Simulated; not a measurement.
NbAu2:

```
Au Nb
1.0
     4.61000    0.00000    0.00000
    -2.30500    3.99238    0.00000
     0.00000    0.00000    2.72000
Au Nb
2 1
Direct
  0.66667 0.33333 0.50000
  0.33333 0.66667 0.50000
  0.00000 0.00000 0.00000
```

| Quantity | Value |
| --- | --- |
| Program | unnamed code |
| Task | relaxation of cell and atoms |
| Functional | r2SCAN |
| Dispersion | D4 |
| Potentials or basis | built-in PAW |
| Cutoff | 500 eV (not typed: the program's choice for these potentials) |
| k mesh | 7 × 7 × 10 |
| Occupations | fermi-dirac, width 0.05 eV |
| Spin | no spin polarisation |

At the start: volume 16.69 Å³/atom.

Problem. Where does the relaxation end?

Solution. It ends after 5 steps and the volume is 17.07 Å³/atom (+2.3 %); space group P6/mmm (No. 191, to 0.05 Å).

The path:
| step | energy change (eV) | largest force (eV/Å) | volume (Å³) |
| --- | --- | --- | --- |
| 1 | 0.0000 | 0.0000 | 50.06 |
| 2 | -0.0165 | 0.0000 | 51.35 |
| 3 | -0.0168 | 0.0000 | 51.22 |
| 4 | -0.0168 | 0.0000 | 51.21 |
| 5 | -0.0175 | 0.0000 | 51.21 |

Final structure:
```yaml
crystal:
  lattice:
    - [4.65142, 0.00000, 0.00000]
    - [-2.32571, 4.02824, 0.00000]
    - [0.00000, 0.00000, 2.73335]
  atoms:
    - { symbol: Au, position: [0.66667, 0.33333, 0.50000] }
    - { symbol: Au, position: [0.33333, 0.66667, 0.50000] }
    - { symbol: Nb, position: [0.00000, 0.00000, 0.00000] }
```

Caveat: the plane-wave basis is chosen anew once the cell has moved, so the energies of steps on either side of that aren't comparable; pairwise dispersion overbinds metals, which lowers pressure and volume; the PAW data sets come from PBE, with cores solved anew for the run's functional, which leaves a small shift of forces and pressure.

Time and hardware: the r2SCAN+D4 cell relaxation behind this (3 atoms in its input) took 34 s of wall time on 2 threads of Arm Neoverse V1, with a peak memory of 0.51 GiB. Command: `dft run input.yaml --threads 2 --pin off --max-ram 5632MiB --backend cpu --events-out ev --progress --plain --runs-dir out`. The host was shared with other jobs. The program was a development build.
